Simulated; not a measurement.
# Ta2N: interstitial H

What does interstitial H do to the electrons of Ta2N? The defect is relaxed in a supercell and its densities are compared with the perfect crystal's.

Computed with an electronic-structure code (DFT PBE, scalar-relativistic, plane waves, PAW, unless a step's input says otherwise).

## 1. Starting point

Symmetry: P-31m, No. 162, trigonal system. Conventional cell: a = 5.297 Å, b = 5.297 Å, c = 4.939 Å, α = 90.00°, β = 90.00°, γ = 120.00°. Ta (site symmetry m) has 3 N at 2.15 to 2.16 Å as nearest neighbours. N (site symmetry 32) has 6 Ta at 2.16 Å as nearest neighbours. N (site symmetry -3m) has 6 Ta at 2.15 Å as nearest neighbours.

Coordinates:

```cif
data_structure
_symmetry_space_group_name_H-M 'P-31m'
_symmetry_Int_Tables_number 162
_cell_length_a 5.2966
_cell_length_b 5.2966
_cell_length_c 4.9392
_cell_angle_alpha 90.000
_cell_angle_beta 90.000
_cell_angle_gamma 120.000
_cell_volume 120.00
loop_
_atom_site_label
_atom_site_type_symbol
_atom_site_symmetry_multiplicity
_atom_site_Wyckoff_symbol
_atom_site_fract_x
_atom_site_fract_y
_atom_site_fract_z
_atom_site_occupancy
Ta1 Ta 6 k 0.00000 0.66636 0.75362 1
N1 N 2 d 0.33333 0.66667 0.50000 1
N2 N 1 a 0.00000 0.00000 0.00000 1
```

The runs take a perfect supercell of 54 atoms; the defect goes to fractional position (0.667, 0.000, 0.083).

## 2. The perfect supercell

Contents of input.yaml:

```yaml
crystal:
  lattice:
    - [7.944858, 4.586966, 0.0]
    - [-7.944858, 4.586966, 0.0]
    - [0.0, 0.0, 9.878365]
  atoms:
    - { symbol: Ta, position: [0.110908, 0.555454, 0.376809] }
    - { symbol: Ta, position: [0.110908, 0.555454, 0.876809] }
    - { symbol: Ta, position: [0.444241, 0.222121, 0.376809] }
    - { symbol: Ta, position: [0.444241, 0.222121, 0.876809] }
    - { symbol: Ta, position: [0.777574, 0.888787, 0.376809] }
    - { symbol: Ta, position: [0.777574, 0.888787, 0.876809] }
    - { symbol: Ta, position: [0.111213, 0.222426, 0.376809] }
    - { symbol: Ta, position: [0.111213, 0.222426, 0.876809] }
    - { symbol: Ta, position: [0.444546, 0.889092, 0.376809] }
    - { symbol: Ta, position: [0.444546, 0.889092, 0.876809] }
    - { symbol: Ta, position: [0.777879, 0.555759, 0.376809] }
    - { symbol: Ta, position: [0.777879, 0.555759, 0.876809] }
    - { symbol: Ta, position: [0.111213, 0.888787, 0.376809] }
    - { symbol: Ta, position: [0.111213, 0.888787, 0.876809] }
    - { symbol: Ta, position: [0.444546, 0.555454, 0.376809] }
    - { symbol: Ta, position: [0.444546, 0.555454, 0.876809] }
    - { symbol: Ta, position: [0.777879, 0.222121, 0.376809] }
    - { symbol: Ta, position: [0.777879, 0.222121, 0.876809] }
    - { symbol: Ta, position: [0.222426, 0.111213, 0.123191] }
    - { symbol: Ta, position: [0.222426, 0.111213, 0.623191] }
    - { symbol: Ta, position: [0.555759, 0.777879, 0.123191] }
    - { symbol: Ta, position: [0.555759, 0.777879, 0.623191] }
    - { symbol: Ta, position: [0.889092, 0.444546, 0.123191] }
    - { symbol: Ta, position: [0.889092, 0.444546, 0.623191] }
    - { symbol: Ta, position: [0.222121, 0.444241, 0.123191] }
    - { symbol: Ta, position: [0.222121, 0.444241, 0.623191] }
    - { symbol: Ta, position: [0.555454, 0.110908, 0.123191] }
    - { symbol: Ta, position: [0.555454, 0.110908, 0.623191] }
    - { symbol: Ta, position: [0.888787, 0.777574, 0.123191] }
    - { symbol: Ta, position: [0.888787, 0.777574, 0.623191] }
    - { symbol: Ta, position: [0.222121, 0.777879, 0.123191] }
    - { symbol: Ta, position: [0.222121, 0.777879, 0.623191] }
    - { symbol: Ta, position: [0.555454, 0.444546, 0.123191] }
    - { symbol: Ta, position: [0.555454, 0.444546, 0.623191] }
    - { symbol: Ta, position: [0.888787, 0.111213, 0.123191] }
    - { symbol: Ta, position: [0.888787, 0.111213, 0.623191] }
    - { symbol: "N", position: [0.0, 0.333333, 0.25] }
    - { symbol: "N", position: [0.0, 0.333333, 0.75] }
    - { symbol: "N", position: [0.333333, 0.0, 0.25] }
    - { symbol: "N", position: [0.333333, 0.0, 0.75] }
    - { symbol: "N", position: [0.666667, 0.666667, 0.25] }
    - { symbol: "N", position: [0.666667, 0.666667, 0.75] }
    - { symbol: "N", position: [0.0, 0.666667, 0.25] }
    - { symbol: "N", position: [0.0, 0.666667, 0.75] }
    - { symbol: "N", position: [0.333333, 0.333333, 0.25] }
    - { symbol: "N", position: [0.333333, 0.333333, 0.75] }
    - { symbol: "N", position: [0.666667, 0.0, 0.25] }
    - { symbol: "N", position: [0.666667, 0.0, 0.75] }
    - { symbol: "N", position: [0.0, 0.0, 0.0] }
    - { symbol: "N", position: [0.0, 0.0, 0.5] }
    - { symbol: "N", position: [0.333333, 0.666667, 0.0] }
    - { symbol: "N", position: [0.333333, 0.666667, 0.5] }
    - { symbol: "N", position: [0.666667, 0.333333, 0.0] }
    - { symbol: "N", position: [0.666667, 0.333333, 0.5] }
basis:
  ecutwfc: 420
  fft_grid_basis: typed
kpoints:
  mp_grid: { grid: [3, 3, 1] }
hamiltonian:
  xc: pbe
  pseudopotentials: { kind: paw }
scf:
  occupations: { method: gaussian, width: 0.05 }
output:
  forces: true
  stress: false
  eigenvalues: true
  bader: false
  write_density: true
  volumetric_format: npy
```

Command:

```
$ dft run input.yaml --threads 8 --pin off --max-ram 16384MiB --backend cpu --events-out ev --progress --plain --runs-dir out
```

Standard output (excerpt; [...] marks lines left out):

```text
Warning: the atoms were moved onto the symmetric positions of the space group found under crystal.symmetry.tolerance 1.0e-5 (fractional; no operation is sought that the atoms, as they stand in a round, miss by more than twice it, and no atom is moved by as much as it), and the run uses [...]
Warning: RAYON_NUM_THREADS=8 ignored (pool sized by the plan → 8); use --threads N
[...]
Pseudopotentials: kind: paw
Pseudopotential: Ta, paw, valence charge 13, recommended cutoff 420 eV (normal), Ta.paw
Pseudopotential: N, paw, valence charge 5, recommended cutoff 420 eV (normal), N.paw
Functional definition: PBE
[...]
Crystal: 54 atoms, lattice volume = 719.990 Å³
Basis set: ecut = 420 eV, 14121 PW (Γ), exchange–correlation on 128×128×144 points (8 copies of the dense FFT grid, shifted against one another)
[...]
SCF iter   7: F=-364522.156531 eV  HF=-364522.156531 eV  |F-HF|=3.14e-9  |Δ(HF+E_count)|=   1.72e-8  Δρ=1.08e-6  dr2=8.45e-9  ethr=1.79e-11  ⟨swp⟩=11.3  Hψ=4025  notcnv=0
[...]
SCF converged after 7 iterations
Free energy (F): -364522.156531 eV
[...]
E sigma→0 (E₀):  -364522.145088 eV
Entropy (-TS):   -0.022885 eV (-0.424 meV/atom)
Fermi energy:    19.819871 eV
[...]
--- Forces (eV/Å), atoms counted from 1 ---
  atom   1  Ta     0.19340259     0.33498310    -0.03150855
  atom   2  Ta     0.19340259     0.33498310    -0.03150855
  atom   3  Ta     0.19340259     0.33498310    -0.03150855
  atom   4  Ta     0.19340259     0.33498310    -0.03150855
  atom   5  Ta     0.19340259     0.33498310    -0.03150855
  atom   6  Ta     0.19340259     0.33498310    -0.03150855
  atom   7  Ta     0.19340259    -0.33498310    -0.03150855
  atom   8  Ta     0.19340259    -0.33498310    -0.03150855
[...]
--- Band table (eV) ---
[...]
```

Wall time 6.8 s (8 threads of Arm Neoverse V2, shared host); peak memory 3.4 GiB.

## 3. Relaxing the defect cell


input.yaml: that of step 2 with these lines changed.

```diff
@@ -11,3 +11,3 @@
     - { symbol: Ta, position: [0.777574, 0.888787, 0.376809] }
-    - { symbol: Ta, position: [0.777574, 0.888787, 0.876809] }
+    - { symbol: Ta, position: [0.7771396309, 0.8934052615, 0.8810667515] }
     - { symbol: Ta, position: [0.111213, 0.222426, 0.376809] }
@@ -15,3 +15,3 @@
     - { symbol: Ta, position: [0.444546, 0.889092, 0.376809] }
-    - { symbol: Ta, position: [0.444546, 0.889092, 0.876809] }
+    - { symbol: Ta, position: [0.4411529825, 0.8932804756, 0.8820266112] }
     - { symbol: Ta, position: [0.777879, 0.555759, 0.376809] }
@@ -23,6 +23,6 @@
     - { symbol: Ta, position: [0.777879, 0.222121, 0.376809] }
-    - { symbol: Ta, position: [0.777879, 0.222121, 0.876809] }
+    - { symbol: Ta, position: [0.7714235137, 0.2132814962, 0.8716099665] }
     - { symbol: Ta, position: [0.222426, 0.111213, 0.123191] }
     - { symbol: Ta, position: [0.222426, 0.111213, 0.623191] }
-    - { symbol: Ta, position: [0.555759, 0.777879, 0.123191] }
+    - { symbol: Ta, position: [0.5510252503, 0.7759496851, 0.1212603779], spin: 0.5 }
     - { symbol: Ta, position: [0.555759, 0.777879, 0.623191] }
@@ -32,3 +32,3 @@
     - { symbol: Ta, position: [0.222121, 0.444241, 0.623191] }
-    - { symbol: Ta, position: [0.555454, 0.110908, 0.123191] }
+    - { symbol: Ta, position: [0.5568667866, 0.1101821206, 0.1207547803], spin: 0.5 }
     - { symbol: Ta, position: [0.555454, 0.110908, 0.623191] }
@@ -40,3 +40,3 @@
     - { symbol: Ta, position: [0.555454, 0.444546, 0.623191] }
-    - { symbol: Ta, position: [0.888787, 0.111213, 0.123191] }
+    - { symbol: Ta, position: [0.8883562218, 0.1146771546, 0.1228888738], spin: 0.5 }
     - { symbol: Ta, position: [0.888787, 0.111213, 0.623191] }
@@ -52,10 +52,13 @@
     - { symbol: "N", position: [0.333333, 0.333333, 0.75] }
-    - { symbol: "N", position: [0.666667, 0.0, 0.25] }
+    - { symbol: "N", position: [0.6705097141, -0.0011956967, 0.2500771028], spin: 0.5 }
     - { symbol: "N", position: [0.666667, 0.0, 0.75] }
-    - { symbol: "N", position: [0.0, 0.0, 0.0] }
+    - { symbol: "N", position: [-0.0043525802, -0.0065304754, 5.87425e-05] }
     - { symbol: "N", position: [0.0, 0.0, 0.5] }
-    - { symbol: "N", position: [0.333333, 0.666667, 0.0] }
+    - { symbol: "N", position: [0.3300508486, 0.6651278873, -0.0012779987] }
     - { symbol: "N", position: [0.333333, 0.666667, 0.5] }
-    - { symbol: "N", position: [0.666667, 0.333333, 0.0] }
+    - { symbol: "N", position: [0.6661393669, 0.3312755753, 0.00343635] }
     - { symbol: "N", position: [0.666667, 0.333333, 0.5] }
+    - { symbol: H, position: [0.6681745292, -0.0035138065, 0.0839045791], spin: 0.5 }
+magnetization:
+  spin_polarized: true
 basis:
@@ -73,5 +76,10 @@
   stress: false
-  eigenvalues: true
+  eigenvalues: false
   bader: false
-  write_density: true
+  write_density: false
   volumetric_format: npy
+  populations: true
+relax:
+  adjacent_minimum: "off"
+  max_steps: 30
+  f_tol: 0.05
```

Command:

```
$ dft run input.yaml --threads 8 --pin off --max-ram 16384MiB --backend cpu --events-out ev --progress --plain --runs-dir out
```

Standard output:

```text
settings of this run that can trade accuracy for cost: output.eigenvalues: false. Do not mix this run's numbers with those of runs without the same settings; the input reference describes each key
Warning: RAYON_NUM_THREADS=8 ignored (pool sized by the plan → 8); use --threads N
Engine: dft, aarch64-unknown-linux-gnu
Pseudopotentials: kind: paw
Pseudopotential: Ta, paw, valence charge 13, recommended cutoff 420 eV (normal), Ta.paw
Pseudopotential: N, paw, valence charge 5, recommended cutoff 420 eV (normal), N.paw
Pseudopotential: H, paw, valence charge 1, recommended cutoff 420 eV (normal), H.paw
Functional definition: PBE
  parameter kappa = 0.804
  parameter beta = 0.06672455060314922
  exchange = pbe_x(kappa = kappa, mu = beta*pi^2/3)
  correlation = pbe_c(beta = beta)
Crystal: 55 atoms, lattice volume = 719.990 Å³
Basis set: ecut = 420 eV, 14121 PW (Γ), exchange–correlation on 128×128×144 points (8 copies of the dense FFT grid, shifted against one another)
Bands: 337, of which v1, the nominal top of the filled ones, is band 280 counted from 1 (279 counted from 0)
Symmetry: 1 space group operations
Space group: P1 (ITA 1), of the structure as read, at distance tolerance 9.0e-5 Å
Magnetic group: BNS 1.1 (UNI 1), of the structure as read, at distance tolerance 9.0e-5 Å
k-points: 5 of 9 (time reversal used)
Non-local potential: Ta, projectors of the file, l = 0: 3, l = 1: 2, l = 2: 2, l = 3: 1
Non-local potential: N, projectors of the file, l = 0: 2, l = 1: 2, l = 2: 1
Non-local potential: H, projectors of the file, l = 0: 2, l = 1: 1
PAW form: soft (Blöchl's): semilocal exchange-correlation on the pseudo side does not see the compensation charge
PAW one-centre angular grid: Ta, 590 points (default); XC on 64 Gauss nodes
PAW one-centre angular grid: N, 110 points (default); XC on 64 Gauss nodes
PAW one-centre angular grid: H, 110 points (default); XC on 64 Gauss nodes
Initial density: superposition of atomic densities (chi_scale 0.1, normalization cell, long waves kept (reshape's long-wave potential 0.03 eV rms))
Starting moments: Σ|m| = 2.5 μB on 5 of 55 sites
Initial wavefunctions: pseudopotential atomic-orbital guess
Functional: x = pbe(κ = 0.804, μ = 0.2195149727645171), c = pbe(β = 0.06672455060314922)
SCF iter   1: F=—  HF=-364538.419177 eV  |F-HF|=—  |Δ(HF+E_count)|=         —  Δρ=2.53e-2 (↑2.53e-2 ↓2.42e-2)  dr2=2.46e1  dr2_m=2.46e-1  M=0.704 μB ∫|m|=0.965 μB  β_m=0.30  ethr=3.10e-3  ⟨swp⟩=6.1  Hψ=12668  notcnv=0  defer=126
Mixer restart at iter 1: flushing history
preconditioner: auto → Kerker (q_TF=auto, 2.616 Å⁻¹)  [metal: Δε(μ)=0.007 eV  Ē_g=8.002 eV  σ=0.050 eV  W_gap=0.08  n_scr=212 (ndim 8)  ℏωp=22.8 eV  f_vac=0.000  D(μ)=25.71/eV (n_scr^D=210)]
spin=Collinear: Kerker preconditioning applied to the charge; magnetization (m = ρ↑ − ρ↓) channel mixes plain (no charge-response kernel on spin).
SCF iter   2: F=—  HF=-364536.639168 eV  |F-HF|=—  |Δ(HF+E_count)|=    1.78e0  Δρ=1.88e-2 (↑1.88e-2 ↓1.86e-2)  dr2=1.42e1  dr2_m=1.48e-1  M=0.647 μB ∫|m|=0.830 μB  β_m=0.65  ethr=3.10e-3  ⟨swp⟩=1.6  Hψ=4004  notcnv=0  defer=227
SCF iter   3: F=—  HF=-364536.154719 eV  |F-HF|=—  |Δ(HF+E_count)|=   4.84e-1  Δρ=3.81e-3 (↑3.56e-3 ↓3.81e-3)  dr2=8.95e-1  dr2_m=2.76e-3  M=0.209 μB ∫|m|=0.295 μB  β_m=0.73  ethr=2.55e-3  ⟨swp⟩=2.8  Hψ=4714  notcnv=0  defer=480
SCF iter   4: F=—  HF=-364535.967795 eV  |F-HF|=—  |Δ(HF+E_count)|=   1.87e-1  Δρ=1.42e-3 (↑1.39e-3 ↓1.42e-3)  dr2=1.10e-1  dr2_m=3.04e-4  M=0.087 μB ∫|m|=0.132 μB  β_m=0.83  ethr=1.60e-4  ⟨swp⟩=3.7  Hψ=5347  notcnv=0  defer=466
SCF iter   5: F=—  HF=-364535.971559 eV  |F-HF|=—  |Δ(HF+E_count)|=         —  Δρ=5.82e-4 (↑5.82e-4 ↓5.44e-4)  dr2=1.04e-2  dr2_m=5.07e-5  M=0.026 μB ∫|m|=0.043 μB  β_m=0.83  ethr=1.98e-5  ⟨swp⟩=2.0  Hψ=4736  notcnv=0  defer=466
SCF iter   6: F=—  HF=-364535.974336 eV  |F-HF|=—  |Δ(HF+E_count)|=   2.78e-3  Δρ=1.98e-4 (↑1.98e-4 ↓1.92e-4)  dr2=2.59e-3  dr2_m=8.55e-6  M=0.013 μB ∫|m|=0.020 μB  β_m=0.91  ethr=1.87e-6  ⟨swp⟩=2.0  Hψ=4728  notcnv=0  defer=466
[... 126 lines left out ...]
    - { symbol: Ta, position: [0.8891970505405915, 0.7790034109838291, 0.1250991191266681] }
    - { symbol: Ta, position: [0.8899662482070686, 0.7794371126441818, 0.6252293135318557] }
    - { symbol: Ta, position: [0.22284291418156038, 0.7769544276118205, 0.12510174324919565] }
    - { symbol: Ta, position: [0.22235703674571938, 0.7761058470169162, 0.6251918218762781] }
    - { symbol: Ta, position: [0.5560226058894692, 0.44307686184991457, 0.12534509570898492] }
    - { symbol: Ta, position: [0.5560773570201937, 0.4434213686734483, 0.6254903864670229] }
    - { symbol: Ta, position: [0.8903788105217338, 0.10970767216402649, 0.12674663876808473] }
    - { symbol: Ta, position: [0.889621682266299, 0.11053242678054565, 0.6248706945957244] }
    - { symbol: N, position: [-5.681398585369313e-5, 0.33317290173056313, 0.25178918495334207] }
    - { symbol: N, position: [-0.0001822130880414219, 0.33333607957130207, 0.7513275883904552] }
    - { symbol: N, position: [0.3329269719830802, -8.938164459573739e-5, 0.25179478564050956] }
    - { symbol: N, position: [0.33275634720663205, -0.0004123418549469571, 0.7513306384130741] }
    - { symbol: N, position: [0.6662058721614595, 0.6661425512736282, 0.251786614053161] }
    - { symbol: N, position: [0.6664798423304326, 0.6663188315808861, 0.7513271403005981] }
    - { symbol: N, position: [-0.0003095447443694499, 0.6664050856952703, 0.2511429344918154] }
    - { symbol: N, position: [-0.00032579482796646353, 0.6664011874211586, 0.751494581424215] }
    - { symbol: N, position: [0.33301795471930756, 0.3330766128464811, 0.2516167335815516] }
    - { symbol: N, position: [0.3330193835660097, 0.33309500555141147, 0.7519513674454374] }
    - { symbol: N, position: [0.6663860112816453, -0.00023056500632345767, 0.25360654394508036] }
    - { symbol: N, position: [0.6663598504241675, -0.00022749849786757315, 0.7495654848114429] }
    - { symbol: N, position: [-0.0005192616357194458, -0.00027044121673546644, 0.001547936230086564] }
    - { symbol: N, position: [-0.00018491250480222112, -0.0002683606651479451, 0.5015544999040096] }
    - { symbol: N, position: [0.3332166890511371, 0.6666247551561715, 0.0015638850569960614] }
    - { symbol: N, position: [0.3329007962140401, 0.6662953969305834, 0.5015531107313517] }
    - { symbol: N, position: [0.6663664106836946, 0.33289778336926323, 0.001576697344188882] }
    - { symbol: N, position: [0.6663599250153615, 0.33322336187153156, 0.5015762281752595] }
    - { symbol: H, position: [0.6665852190512582, -0.0005169169936054541, 0.0016491491162836695] }
--- Löwdin populations: 55 sites ---
  site symbol       q [e]    m [muB]
     0     Ta     12.5771     0.0000
     1     Ta     12.5723    -0.0000
     2     Ta     12.5768     0.0000
     3     Ta     12.5727     0.0000
     4     Ta     12.5730     0.0000
     5     Ta     12.5778     0.0000
     6     Ta     12.5769     0.0000
     7     Ta     12.5725     0.0000
     8     Ta     12.5730     0.0000
     9     Ta     12.5777     0.0000
    10     Ta     12.5770     0.0000
    11     Ta     12.5724     0.0000
    12     Ta     12.5770     0.0000
    13     Ta     12.5723     0.0000
    14     Ta     12.5769     0.0000
    15     Ta     12.5726     0.0000
    16     Ta     12.5730     0.0000
    17     Ta     12.5778     0.0000
    18     Ta     12.5723    -0.0000
    19     Ta     12.5771    -0.0000
    20     Ta     12.5778    -0.0000
    21     Ta     12.5730    -0.0000
    22     Ta     12.5726     0.0000
    23     Ta     12.5767    -0.0000
    24     Ta     12.5724    -0.0000
    25     Ta     12.5769    -0.0000
    26     Ta     12.5777    -0.0000
    27     Ta     12.5730    -0.0000
    28     Ta     12.5725     0.0000
    29     Ta     12.5769    -0.0000
    30     Ta     12.5726    -0.0000
    31     Ta     12.5768    -0.0000
    32     Ta     12.5723     0.0000
    33     Ta     12.5769    -0.0000
    34     Ta     12.5779    -0.0000
    35     Ta     12.5731    -0.0000
    36      N      5.6485    -0.0000
    37      N      5.6485    -0.0000
    38      N      5.6485    -0.0000
    39      N      5.6485    -0.0000
    40      N      5.6485    -0.0000
    41      N      5.6485    -0.0000
    42      N      5.6484     0.0000
    43      N      5.6486    -0.0000
    44      N      5.6485     0.0000
    45      N      5.6484    -0.0000
    46      N      5.6493     0.0000
    47      N      5.6493    -0.0000
    48      N      5.6000    -0.0000
    49      N      5.5990    -0.0000
    50      N      5.6000    -0.0000
    51      N      5.5990    -0.0000
    52      N      5.5999    -0.0000
    53      N      5.5991    -0.0000
    54      H      1.0777     0.0000
  spilling = 0.006878 (of n_electrons = 559.000000)
settings of this run that can trade accuracy for cost: output.eigenvalues: false. Do not mix this run's numbers with those of runs without the same settings; the input reference describes each key
```

Run time: 5.9 min. Hardware: 8 threads of Arm Neoverse V2, shared host; peak memory 8.2 GiB.

```csv
step,energy from step 1 (eV),largest force component (eV/Å)
1,0.000,3.038
2,-0.991,2.139
3,-1.540,1.519
4,-1.812,0.852
5,-1.935,0.115
6,-1.938,0.006
```

[end of part 1 of 3]
